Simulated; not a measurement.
# Na2AlAgCl6: normal modes, part 2 of 3

The task, for Na2AlAgCl6: relax the cell and get the zone-centre phonons.

DFT PBEsol, scalar-relativistic, plane waves, PAW.

### 3 Relaxing cell and atoms

input.yaml

```yaml
crystal:
  lattice:
    - [0.0, 5.022591, 5.022591]
    - [5.022591, 0.0, 5.022591]
    - [5.022591, 5.022591, 0.0]
  atoms:
    - { symbol: Na, position: [0.75, 0.75, 0.75] }
    - { symbol: Na, position: [0.25, 0.25, 0.25] }
    - { symbol: Al, position: [0.0, 0.0, 0.0] }
    - { symbol: Ag, position: [0.5, 0.5, 0.5] }
    - { symbol: Cl, position: [0.767377, 0.232623, 0.232623] }
    - { symbol: Cl, position: [0.232623, 0.232623, 0.767377] }
    - { symbol: Cl, position: [0.232623, 0.767377, 0.767377] }
    - { symbol: Cl, position: [0.232623, 0.767377, 0.232623] }
    - { symbol: Cl, position: [0.767377, 0.232623, 0.767377] }
    - { symbol: Cl, position: [0.767377, 0.767377, 0.232623] }
basis:
  ecutwfc: 420
kpoints:
  mp_grid: { grid: [6, 6, 6] }
hamiltonian:
  xc: pbesol
scf:
  occupations: { method: gaussian, width: 0.02 }
output:
  forces: true
  stress: true
  eigenvalues: true
relax:
  adjacent_minimum: "off"
  f_tol: 0.005
  max_steps: 80
  cell: { stress_tol: 0.05 }
```

Command:

```bash
> dft run input.yaml --threads 2 --pin off --max-ram 5120MiB --backend cpu --events-out ev --progress --plain --runs-dir out
```

Log:

```text
Warning: RAYON_NUM_THREADS=2 ignored (pool sized by the plan → 2); use --threads N
Engine: dft, x86_64-unknown-linux-gnu
Pseudopotentials: kind: paw
Pseudopotential: Na, paw, valence charge 9, recommended cutoff 420 eV (normal), Na.paw
Pseudopotential: Al, paw, valence charge 3, recommended cutoff 420 eV (normal), Al.paw
Pseudopotential: Ag, paw, valence charge 19, recommended cutoff 420 eV (normal), Ag.paw
Pseudopotential: Cl, paw, valence charge 7, recommended cutoff 420 eV (normal), Cl.paw
Functional definition: PBEsol
  exchange = pbesol_x
  correlation = pbesol_c
Crystal: 10 atoms, lattice volume = 253.404 Å³
Basis set: ecut = 420 eV, 4957 PW (Γ), exchange–correlation on 96×96×96 points (8 copies of the dense FFT grid, shifted against one another)
Bands: 51, of which v1, the nominal top of the filled ones, is band 41 counted from 1 (40 counted from 0)
Symmetry: 48 space group operations
Space group: Fm-3m (ITA 225), of the structure as read, at distance tolerance 6.3e-5 Å
k-points: 16 of 216
Non-local potential: Na, projectors of the file, l = 0: 3, l = 1: 2, l = 2: 1
Non-local potential: Al, projectors of the file, l = 0: 2, l = 1: 2, l = 2: 1
Non-local potential: Ag, projectors of the file, l = 0: 3, l = 1: 2, l = 2: 2, l = 3: 1
Non-local potential: Cl, projectors of the file, l = 0: 2, l = 1: 2, l = 2: 2
PAW form: soft (Blöchl's): semilocal exchange-correlation on the pseudo side does not see the compensation charge
PAW frozen core: Na, regenerated for the run's functional, and the local potential with it (the file was generated under x = pbe(κ = 0.804, μ = 0.2195149727645171), c = pbe(β = 0.06672455060314922))
PAW frozen core: Al, regenerated for the run's functional, and the local potential with it (the file was generated under x = pbe(κ = 0.804, μ = 0.2195149727645171), c = pbe(β = 0.06672455060314922))
PAW frozen core: Ag, regenerated for the run's functional, and the local potential with it (the file was generated under x = pbe(κ = 0.804, μ = 0.2195149727645171), c = pbe(β = 0.06672455060314922))
PAW frozen core: Cl, regenerated for the run's functional, and the local potential with it (the file was generated under x = pbe(κ = 0.804, μ = 0.2195149727645171), c = pbe(β = 0.06672455060314922))
PAW one-centre angular grid: Na, 110 points (default); XC on 64 Gauss nodes
PAW one-centre angular grid: Al, 110 points (default); XC on 64 Gauss nodes
PAW one-centre angular grid: Ag, 590 points (default); XC on 64 Gauss nodes
PAW one-centre angular grid: Cl, 110 points (default); XC on 64 Gauss nodes
Initial density: superposition of atomic densities (neutral atoms: chi_scale 0, normalization atom), corrected by the library's trained network
Initial wavefunctions: pseudopotential atomic-orbital guess
Functional: x = pbesol(κ = 0.804, μ = 0.12345679012345678), c = pbesol(β = 0.046)
SCF iter   1: F=—  HF=-17376.310012 eV  |F-HF|=—  |Δ(HF+E_count)|=         —  Δρ=4.04e-3  dr2=5.07e-2  ethr=1.77e-3  ⟨swp⟩=8.6  Hψ=3610  notcnv=0  defer=5
preconditioner: auto → Resta (q_TF=auto, 2.261 Å⁻¹)  ε∞=3.7  [insulator: Δε(μ)=2.012 eV  Ē_g=10.821 eV  σ=0.020 eV  W_gap=1.00  n_scr=58 (ndim 8)  ℏωp=17.8 eV  f_vac=0.149  D(μ)=0.00/eV (n_scr^D=0)  ε∞_Penn≈3.7]
SCF iter   2: F=—  HF=-17376.297646 eV  |F-HF|=—  |Δ(HF+E_count)|=   1.24e-2  Δρ=1.47e-3  dr2=7.02e-3  ethr=6.18e-5  ⟨swp⟩=2.0  Hψ=1383  notcnv=0  defer=87
SCF iter   3: F=—  HF=-17376.296077 eV  |F-HF|=—  |Δ(HF+E_count)|=   1.57e-3  Δρ=4.61e-4  dr2=4.04e-4  ethr=8.56e-6  ⟨swp⟩=2.0  Hψ=1200  notcnv=0  defer=87
SCF iter   4: F=—  HF=-17376.296112 eV  |F-HF|=—  |Δ(HF+E_count)|=   3.48e-5  Δρ=1.61e-4  dr2=6.40e-5  ethr=4.93e-7  ⟨swp⟩=2.1  Hψ=1370  notcnv=0  defer=87
SCF iter   5: F=—  HF=-17376.295975 eV  |F-HF|=—  |Δ(HF+E_count)|=   1.37e-4  Δρ=3.45e-5  dr2=4.12e-6  ethr=7.80e-8  ⟨swp⟩=2.0  Hψ=1369  notcnv=0  defer=87
SCF iter   6: F=—  HF=-17376.295978 eV  |F-HF|=—  |Δ(HF+E_count)|=   2.07e-6  Δρ=1.45e-5  dr2=8.07e-7  ethr=5.03e-9  ⟨swp⟩=2.0  Hψ=1289  notcnv=0  defer=87
SCF iter   7: F=-17376.295978 eV  HF=-17376.295978 eV  |F-HF|=2.09e-8  |Δ(HF+E_count)|=   2.52e-7  Δρ=3.74e-6  dr2=8.48e-8  ethr=1.22e-10  ⟨swp⟩=11.3  Hψ=4250  notcnv=0
SCF 1 converged in 7 iterations: F = -17376.295978 eV  dr2 = 8.48e-8
relax step   1: F+E_penalty+E_count = -17376.29597773 eV  Δ(F+E_penalty+E_count) = +0.000e0 eV  max|allowed force component| = 6.142e-2 eV/Å  Δτ_max = 0.0000 Å  P = -1.697 GPa  Ω = 253.404 Å³  (7 SCF iters, dr2 threshold 1.00e-7 eV, accepted)
Crystal: 10 atoms, lattice volume = 243.192 Å³
Basis set: ecut = 420 eV, 4693 PW (Γ), exchange–correlation on 96×96×96 points (8 copies of the dense FFT grid, shifted against one another)
Initial density: handed on by an earlier stage of this run
Initial wavefunctions: those handed on with the density
iter 1 solved again at ethr=9.07e-6 eV; its pass at ethr=3.10e-3 eV (dr2=7.44e-3 eV) is discarded
SCF iter   1: F=—  HF=-17376.376927 eV  |F-HF|=—  |Δ(HF+E_count)|=         —  Δρ=1.59e-3  dr2=6.93e-3  ethr=9.07e-6  ⟨swp⟩=3.6  Hψ=3689  notcnv=0
preconditioner: auto → Resta (q_TF=auto, 2.276 Å⁻¹)  ε∞=3.7  [insulator: Δε(μ)=2.035 eV  Ē_g=11.024 eV  σ=0.020 eV  W_gap=1.00  n_scr=58 (ndim 8)  ℏωp=18.1 eV  f_vac=0.124  D(μ)=0.00/eV (n_scr^D=0)  ε∞_Penn≈3.7]
SCF iter   2: F=—  HF=-17376.374497 eV  |F-HF|=—  |Δ(HF+E_count)|=   2.43e-3  Δρ=8.77e-4  dr2=2.12e-3  ethr=8.46e-6  ⟨swp⟩=2.0  Hψ=1527  notcnv=0
SCF iter   3: F=—  HF=-17376.373551 eV  |F-HF|=—  |Δ(HF+E_count)|=   9.46e-4  Δρ=3.42e-4  dr2=4.61e-4  ethr=2.58e-6  ⟨swp⟩=2.7  Hψ=1441  notcnv=0
SCF iter   4: F=—  HF=-17376.373228 eV  |F-HF|=—  |Δ(HF+E_count)|=   3.23e-4  Δρ=1.05e-4  dr2=4.28e-5  ethr=5.62e-7  ⟨swp⟩=2.0  Hψ=1456  notcnv=0
SCF iter   5: F=—  HF=-17376.373223 eV  |F-HF|=—  |Δ(HF+E_count)|=   5.60e-6  Δρ=4.62e-5  dr2=4.50e-6  ethr=5.22e-8  ⟨swp⟩=2.0  Hψ=1376  notcnv=0
SCF iter   6: F=-17376.373225 eV  HF=-17376.373225 eV  |F-HF|=1.49e-7  |Δ(HF+E_count)|=   2.17e-6  Δρ=5.53e-6  dr2=6.08e-8  ethr=1.22e-9  ⟨swp⟩=7.8  Hψ=3536  notcnv=0
SCF 2 converged in 6 iterations: F = -17376.373225 eV  dr2 = 6.08e-8
relax step   2: F+E_penalty+E_count = -17376.37322494 eV  Δ(F+E_penalty+E_count) = -7.725e-2 eV  max|allowed force component| = 6.806e-2 eV/Å  Δτ_max = 0.0239 Å  P = -0.650 GPa  Ω = 243.192 Å³  energy of the carried Pulay correction = +5.449e-4 eV  (6 SCF iters, dr2 threshold 1.00e-6 eV, accepted)
Crystal: 10 atoms, lattice volume = 238.368 Å³
Basis set: ecut = 420 eV, 4645 PW (Γ), exchange–correlation on 96×96×96 points (8 copies of the dense FFT grid, shifted against one another)
iter 1 solved again at ethr=2.91e-6 eV; its pass at ethr=3.10e-3 eV (dr2=2.39e-3 eV) is discarded
SCF iter   1: F=—  HF=-17376.382447 eV  |F-HF|=—  |Δ(HF+E_count)|=         —  Δρ=8.33e-4  dr2=2.30e-3  ethr=2.91e-6  ⟨swp⟩=2.9  Hψ=3727  notcnv=0
preconditioner: auto → Resta (q_TF=auto, 2.284 Å⁻¹)  ε∞=3.7  [insulator: Δε(μ)=2.082 eV  Ē_g=11.125 eV  σ=0.020 eV  W_gap=1.00  n_scr=58 (ndim 8)  ℏωp=18.3 eV  f_vac=0.114  D(μ)=0.00/eV (n_scr^D=0)  ε∞_Penn≈3.7]
SCF iter   2: F=—  HF=-17376.381588 eV  |F-HF|=—  |Δ(HF+E_count)|=   8.59e-4  Δρ=4.25e-4  dr2=5.61e-4  ethr=2.81e-6  ⟨swp⟩=2.7  Hψ=1376  notcnv=0
SCF iter   3: F=—  HF=-17376.381203 eV  |F-HF|=—  |Δ(HF+E_count)|=   3.85e-4  Δρ=1.72e-4  dr2=1.29e-4  ethr=6.84e-7  ⟨swp⟩=2.1  Hψ=1473  notcnv=0
SCF iter   4: F=—  HF=-17376.381153 eV  |F-HF|=—  |Δ(HF+E_count)|=   4.95e-5  Δρ=5.54e-5  dr2=1.21e-5  ethr=1.57e-7  ⟨swp⟩=2.1  Hψ=1108  notcnv=0
SCF iter   5: F=—  HF=-17376.381152 eV  |F-HF|=—  |Δ(HF+E_count)|=   9.84e-7  Δρ=2.03e-5  dr2=1.04e-6  ethr=1.48e-8  ⟨swp⟩=2.0  Hψ=1376  notcnv=0
SCF iter   6: F=-17376.381153 eV  HF=-17376.381153 eV  |F-HF|=3.41e-8  |Δ(HF+E_count)|=   5.33e-7  Δρ=3.06e-6  dr2=1.97e-8  ethr=1.22e-9  ⟨swp⟩=7.3  Hψ=3423  notcnv=0
SCF 3 converged in 6 iterations: F = -17376.381153 eV  dr2 = 1.97e-8
relax step   3: F+E_penalty+E_count = -17376.38115301 eV  Δ(F+E_penalty+E_count) = -7.928e-3 eV  max|allowed force component| = 3.995e-2 eV/Å  Δτ_max = 0.0024 Å  P = +0.171 GPa  Ω = 238.368 Å³  energy of the carried Pulay correction = +8.102e-4 eV  (6 SCF iters, dr2 threshold 1.00e-6 eV, accepted)
Crystal: 10 atoms, lattice volume = 239.178 Å³
iter 1 solved again at ethr=2.12e-7 eV; its pass at ethr=3.10e-3 eV (dr2=1.74e-4 eV) is discarded
SCF iter   1: F=—  HF=-17376.381960 eV  |F-HF|=—  |Δ(HF+E_count)|=         —  Δρ=1.99e-4  dr2=1.13e-4  ethr=2.12e-7  ⟨swp⟩=3.1  Hψ=3364  notcnv=0
preconditioner: auto → Resta (q_TF=auto, 2.282 Å⁻¹)  ε∞=3.7  [insulator: Δε(μ)=2.046 eV  Ē_g=11.114 eV  σ=0.020 eV  W_gap=1.00  n_scr=58 (ndim 8)  ℏωp=18.3 eV  f_vac=0.119  D(μ)=0.00/eV (n_scr^D=0)  ε∞_Penn≈3.7]
SCF iter   2: F=—  HF=-17376.381925 eV  |F-HF|=—  |Δ(HF+E_count)|=   3.56e-5  Δρ=9.92e-5  dr2=2.43e-5  ethr=1.38e-7  ⟨swp⟩=2.1  Hψ=1179  notcnv=0
SCF iter   3: F=—  HF=-17376.381774 eV  |F-HF|=—  |Δ(HF+E_count)|=   1.51e-4  Δρ=3.60e-5  dr2=5.23e-6  ethr=2.97e-8  ⟨swp⟩=2.1  Hψ=1251  notcnv=0
SCF iter   4: F=—  HF=-17376.381772 eV  |F-HF|=—  |Δ(HF+E_count)|=   1.80e-6  Δρ=1.04e-5  dr2=3.79e-7  ethr=6.38e-9  ⟨swp⟩=2.3  Hψ=1232  notcnv=0
SCF iter   5: F=-17376.381772 eV  HF=-17376.381772 eV  |F-HF|=1.21e-8  |Δ(HF+E_count)|=   4.07e-9  Δρ=3.53e-6  dr2=3.15e-8  ethr=1.22e-10  ⟨swp⟩=6.8  Hψ=3347  notcnv=0
SCF 4 converged in 5 iterations: F = -17376.381772 eV  dr2 = 3.15e-8
relax step   4: F+E_penalty+E_count = -17376.38177244 eV  Δ(F+E_penalty+E_count) = -6.194e-4 eV  max|allowed force component| = 5.222e-3 eV/Å  Δτ_max = 0.0024 Å  P = -0.003 GPa  Ω = 239.178 Å³  energy of the carried Pulay correction = +7.653e-4 eV  (5 SCF iters, dr2 threshold 9.97e-8 eV, accepted)
Crystal: 10 atoms, lattice volume = 239.194 Å³
iter 1 solved again at ethr=4.37e-10 eV; its pass at ethr=3.10e-3 eV (dr2=3.58e-7 eV) is discarded
SCF iter   1: F=—  HF=-17376.381766 eV  |F-HF|=—  |Δ(HF+E_count)|=         —  Δρ=1.89e-5  dr2=5.34e-7  ethr=4.37e-10  ⟨swp⟩=3.0  Hψ=3148  notcnv=0
preconditioner: auto → Resta (q_TF=auto, 2.282 Å⁻¹)  ε∞=3.7  [insulator: Δε(μ)=2.051 eV  Ē_g=11.114 eV  σ=0.020 eV  W_gap=1.00  n_scr=58 (ndim 8)  ℏωp=18.3 eV  f_vac=0.118  D(μ)=0.00/eV (n_scr^D=0)  ε∞_Penn≈3.7]
SCF iter   2: F=—  HF=-17376.381778 eV  |F-HF|=—  |Δ(HF+E_count)|=   1.13e-5  Δρ=9.75e-6  dr2=1.36e-7  ethr=4.37e-10  ⟨swp⟩=2.0  Hψ=1183  notcnv=0
SCF iter   3: F=—  HF=-17376.381778 eV  |F-HF|=—  |Δ(HF+E_count)|=   3.07e-8  Δρ=2.89e-6  dr2=2.37e-8  ethr=1.66e-10  ⟨swp⟩=2.0  Hψ=1330  notcnv=0
SCF iter   4: F=—  HF=-17376.381778 eV  |F-HF|=—  |Δ(HF+E_count)|=   5.84e-9  Δρ=6.42e-7  dr2=2.14e-9  ethr=2.89e-11  ⟨swp⟩=2.0  Hψ=1456  notcnv=0
SCF iter   5: F=-17376.381778 eV  HF=-17376.381778 eV  |F-HF|=5.82e-11  |Δ(HF+E_count)|=  2.76e-10  Δρ=2.36e-7  dr2=2.45e-10  ethr=2.08e-12  ⟨swp⟩=4.8  Hψ=2715  notcnv=0
SCF 5 converged in 5 iterations: F = -17376.381778 eV  dr2 = 2.45e-10
relax step   5: F+E_penalty+E_count = -17376.38177767 eV  Δ(F+E_penalty+E_count) = -5.228e-6 eV  max|allowed force component| = 1.619e-5 eV/Å  Δτ_max = 0.0004 Å  P = +0.001 GPa  Ω = 239.194 Å³  energy of the carried Pulay correction = +7.644e-4 eV  (5 SCF iters, dr2 threshold 1.70e-9 eV, accepted)
Initial wavefunctions: pseudopotential atomic-orbital guess (no wavefunctions were taken with the density)
iter 1 solved again at ethr=4.27e-7 eV; its pass at ethr=3.10e-3 eV (dr2=3.50e-4 eV) is discarded
SCF iter   1: F=—  HF=-17376.381133 eV  |F-HF|=—  |Δ(HF+E_count)|=         —  Δρ=4.81e-5  dr2=8.23e-7  ethr=4.27e-7  ⟨swp⟩=3.8  Hψ=5851  notcnv=0
preconditioner: auto → Resta (q_TF=auto, 2.282 Å⁻¹)  ε∞=3.7  [insulator: Δε(μ)=2.051 eV  Ē_g=11.113 eV  σ=0.020 eV  W_gap=1.00  n_scr=58 (ndim 8)  ℏωp=18.3 eV  f_vac=0.118  D(μ)=0.00/eV (n_scr^D=0)  ε∞_Penn≈3.7]
SCF iter   2: F=—  HF=-17376.381000 eV  |F-HF|=—  |Δ(HF+E_count)|=   1.33e-4  Δρ=2.30e-5  dr2=2.59e-7  ethr=1.00e-9  ⟨swp⟩=2.0  Hψ=1472  notcnv=0
SCF iter   3: F=—  HF=-17376.381000 eV  |F-HF|=—  |Δ(HF+E_count)|=   2.27e-7  Δρ=8.55e-6  dr2=2.40e-8  ethr=3.16e-10  ⟨swp⟩=2.0  Hψ=1032  notcnv=0
SCF iter   4: F=—  HF=-17376.381000 eV  |F-HF|=—  |Δ(HF+E_count)|=   3.90e-8  Δρ=5.42e-7  dr2=2.63e-10  ethr=2.92e-11  ⟨swp⟩=2.0  Hψ=1472  notcnv=0
SCF iter   5: F=-17376.381000 eV  HF=-17376.381000 eV  |F-HF|=1.09e-11  |Δ(HF+E_count)|=  1.71e-10  Δρ=1.77e-7  dr2=5.67e-11  ethr=1.00e-12  ⟨swp⟩=5.9  Hψ=2859  notcnv=0
SCF 6 converged in 5 iterations: F = -17376.381000 eV  dr2 = 5.67e-11
relax step   6: F+E_penalty+E_count = -17376.38100029 eV  Δ(F+E_penalty+E_count) = +7.774e-4 eV  max|allowed force component| = 2.733e-5 eV/Å  Δτ_max = 0.0000 Å  P = +0.001 GPa  Ω = 239.194 Å³  stress off target by 8.92e-4 GPa  SCF on the basis re-selected at this cell (its energy is not comparable with the rows above)  (5 SCF iters)
basis re-selected at this cell: Δ(F+E_penalty+E_count) = +7.774e-4 eV, ΔP = +0.000 GPa vs the last step (what re-selecting the basis moved, of the pressure what is left beyond the Pulay correction that the steps carried, after the strain that the cell walked since its last selection, with what the two solves' SCF thresholds leave and, on support functions, any second-order correction that the steps lacked; it is no measure of the basis error at this ecutwfc). This SCF's stress stands 8.92e-4 GPa from its target on what of the cell is left free (relax.cell.stress_tol is 5.00e-2 GPa) and its largest allowed force component is 2.73e-5 eV/Å (relax.f_tol is 5.00e-3 eV/Å): within both
SCF converged after 5 iterations
Free energy (F): -17376.381000 eV
Harris-Foulkes:  -17376.381000 eV  (|F-HF|=1.09e-11)
Internal energy: -17376.381000 eV  (E = F + TS)
E sigma→0 (E₀):  -17376.381000 eV
Fermi energy:    4.237833 eV
--- Per-component energies (eV) ---
  E_band       = -998.579416
  E_kinetic    = 1763.026858
  E_local      = -8212.042964  (includes V_loc(G=0)·N_el)
  E_nonlocal   = 500.498279
  E_hartree    = 3261.289606
  E_xc         = -935.333325
  E_vxc        = -1090.660220  (∫ρ·V_xc dr)
  E_paw        = -8650.368759  (= ΣΔE_a)
  E_vpaw       = -481.981150  (= ΣTr[D̂ρ^β])
  E_aug_tail   = 0.000772  (compensation charges beyond the density's cutoff)
  E_ewald      = -5104.373326
  E_core_change = 0.921858  (= ΣΔE_core)
  E_smearing   = -0.000000  (= −TS)
  E_closure    = 0.000000  (closes the sum)
  Σ components = -17376.381000   (vs F -17376.381000, Δ=0.00e0)
--- Forces (eV/Å), atoms counted from 1 ---
  atom   1  Na     0.00000000     0.00000000     0.00000000
  atom   2  Na    -0.00000000    -0.00000000    -0.00000000
  atom   3  Al    -0.00000000     0.00000000     0.00000000
  atom   4  Ag     0.00000000    -0.00000000     0.00000000
  atom   5  Cl    -0.00002733     0.00000000     0.00000000
  atom   6  Cl     0.00000000     0.00000000    -0.00002733
  atom   7  Cl     0.00002733    -0.00000000    -0.00000000
  atom   8  Cl     0.00000000    -0.00002733     0.00000000
  atom   9  Cl    -0.00000000     0.00002733    -0.00000000
  atom  10  Cl    -0.00000000     0.00000000     0.00002733
  max |Σ_I F_I| component: 2.47e-17 eV/Å
--- Stress (GPa, compression-positive) ---
        0.000892      -0.000000      -0.000000
       -0.000000       0.000892      -0.000000
       -0.000000      -0.000000       0.000892
  P = ⅓ Tr σ = 0.0009 GPa (0.009 kbar)
--- Band table (eV; the first three rows and the last of 16) ---
  k-point 0: bands = ["-86.2074", "-49.7709", "-49.7709", "-49.7709", "-47.9501", "-47.9501", "-20.0129", "-20.0129", "-20.0129", "-20.0124", "-20.0124", "-20.0124", "-11.7502", "-10.8647", "-10.8647", "-10.8647", "-10.5295", "-10.5295", "-3.3160", "-1.1106", "-1.1106", "-1.1106", "-0.4397", "-0.4397", "-0.4397", "-0.4043", "-0.4043", "1.4930", "1.4930", "1.4930", "1.6063", "1.6063", "1.6063", "1.8236", "1.8236", "1.8236", "2.4659", "2.4659", "2.4659", "3.2124", "3.2124", "5.2631", "6.5543", "7.4026", "9.0744", "9.0744", "9.0744", "10.4963", "10.4963", "10.7191", "10.7191"]
  k-point 1: bands = ["-86.2074", "-49.7709", "-49.7709", "-49.7709", "-47.9501", "-47.9501", "-20.0129", "-20.0129", "-20.0129", "-20.0124", "-20.0124", "-20.0124", "-11.7167", "-10.9120", "-10.8567", "-10.8567", "-10.5397", "-10.5397", "-3.1862", "-1.2253", "-1.1600", "-1.1600", "-0.3849", "-0.3585", "-0.3585", "-0.2394", "-0.2394", "1.2120", "1.2120", "1.2392", "1.6493", "1.7465", "1.7465", "1.7742", "1.8337", "1.8337", "2.3549", "2.3549", "2.4089", "3.0889", "3.0889", "5.6356", "6.8051", "7.5891", "8.8838", "9.4369", "9.4369", "10.5967", "10.6058", "10.6058", "10.8491"]
  k-point 2: bands = ["-86.2074", "-49.7709", "-49.7709", "-49.7709", "-47.9501", "-47.9501", "-20.0128", "-20.0128", "-20.0128", "-20.0126", "-20.0125", "-20.0125", "-11.6355", "-11.0205", "-10.8389", "-10.8389", "-10.5618", "-10.5618", "-2.8603", "-1.5158", "-1.2284", "-1.2284", "-0.2071", "-0.1289", "-0.1289", "0.1187", "0.1187", "0.6590", "0.8198", "0.8198", "1.6395", "1.6395", "1.7588", "1.7616", "1.8899", "1.8899", "2.1486", "2.1486", "2.2688", "2.9117", "2.9117", "6.4726", "7.4322", "8.0365", "8.3419", "9.9911", "10.2085", "10.2085", "10.7466", "10.9491", "10.9491"]
  k-point 15: bands = ["-86.2074", "-49.7709", "-49.7709", "-49.7709", "-47.9501", "-47.9501", "-20.0132", "-20.0131", "-20.0129", "-20.0125", "-20.0123", "-20.0123", "-11.5563", "-10.9558", "-10.8912", "-10.8828", "-10.6719", "-10.5420", "-2.7285", "-1.3373", "-0.8232", "-0.7058", "-0.5467", "-0.3610", "-0.0329", "0.0709", "0.4964", "0.6595", "0.7330", "1.0021", "1.0096", "1.1020", "1.2115", "1.4116", "1.6564", "1.9156", "2.2218", "2.3221", "2.3305", "2.3937", "3.0075", "8.1177", "8.5894", "8.7614", "8.7952", "9.3910", "10.0849", "10.2662", "10.6656", "10.8322", "10.8617"]
--- Relaxed structure (5 steps of the walk, 5 accepted, 1 SCFs on fresh bases) ---
  F+E_penalty+E_count = -17376.38100029 eV   max|allowed force component| = 2.733e-5 eV/Å   (the final SCF, on the basis selected at the relaxed cell)
  cell:  # Å, volume = 239.1943 Å³
    - [-5.738265233406225e-34, 4.926898334728039, 4.926898334728039]
    - [4.926898334728039, -6.2438205626998096e-34, 4.926898334728039]
    - [4.926898334728039, 4.926898334728039, -9.68518762190232e-34]
  atoms:
    - { symbol: Na, position: [0.75, 0.75, 0.75] }
    - { symbol: Na, position: [0.25, 0.25, 0.25] }
    - { symbol: Al, position: [-1.2520176539192487e-19, -6.475953382340901e-20, 6.475953382340944e-20] }
    - { symbol: Ag, position: [0.5, 0.5, 0.5] }
    - { symbol: Cl, position: [0.7650502647099302, 0.2349497352900698, 0.2349497352900698] }
    - { symbol: Cl, position: [0.23494973529006982, 0.23494973529006982, 0.7650502647099302] }
    - { symbol: Cl, position: [0.2349497352900699, 0.7650502647099301, 0.76505026470993] }
    - { symbol: Cl, position: [0.2349497352900698, 0.7650502647099302, 0.2349497352900698] }
    - { symbol: Cl, position: [0.7650502647099301, 0.2349497352900699, 0.76505026470993] }
    - { symbol: Cl, position: [0.7650502647099301, 0.7650502647099301, 0.2349497352900699] }
```

Run time: 2.2 min. Hardware: 2 threads of Intel Xeon at 2.50GHz (Skylake/Cascade Lake), shared host; peak memory 0.65 GiB.

Relaxation path:

```csv
step,E - E(step 1) (eV/cell),largest force component (eV/Å),pressure (GPa),volume (Å³)
1,0.0000,0.0614,-1.70,253.40
2,-0.0772,0.0681,-0.65,243.19
3,-0.0852,0.0399,0.17,238.37
4,-0.0858,0.0052,0.00,239.18
5,-0.0858,0.0000,0.00,239.19
6,-0.0850,0.0000,0.00,239.19
```

Step 1 is the start. Step 6 repeats the geometry before it on a plane-wave basis chosen anew for that cell, so its energy need not be comparable with the rows above.

Lengths and angles in the start's conventional setting:

|  | before | after | change |
| --- | --- | --- | --- |
| a (Å) | 10.045 | 9.854 | -1.9 % |
| b (Å) | 10.045 | 9.854 | -1.9 % |
| c (Å) | 10.045 | 9.854 | -1.9 % |
| volume (Å³/atom) | 25.34 | 23.92 | -5.6 % |
| shortest distance (Å) | 2.337 | 2.315 | -0.9 % |
| space group (0.01 Å) | Fm-3m | Fm-3m | same |

Forces and stress were held to the start's 48 operations: a distortion of lower symmetry was not tested.

(Part 2 of 3 ends here.)
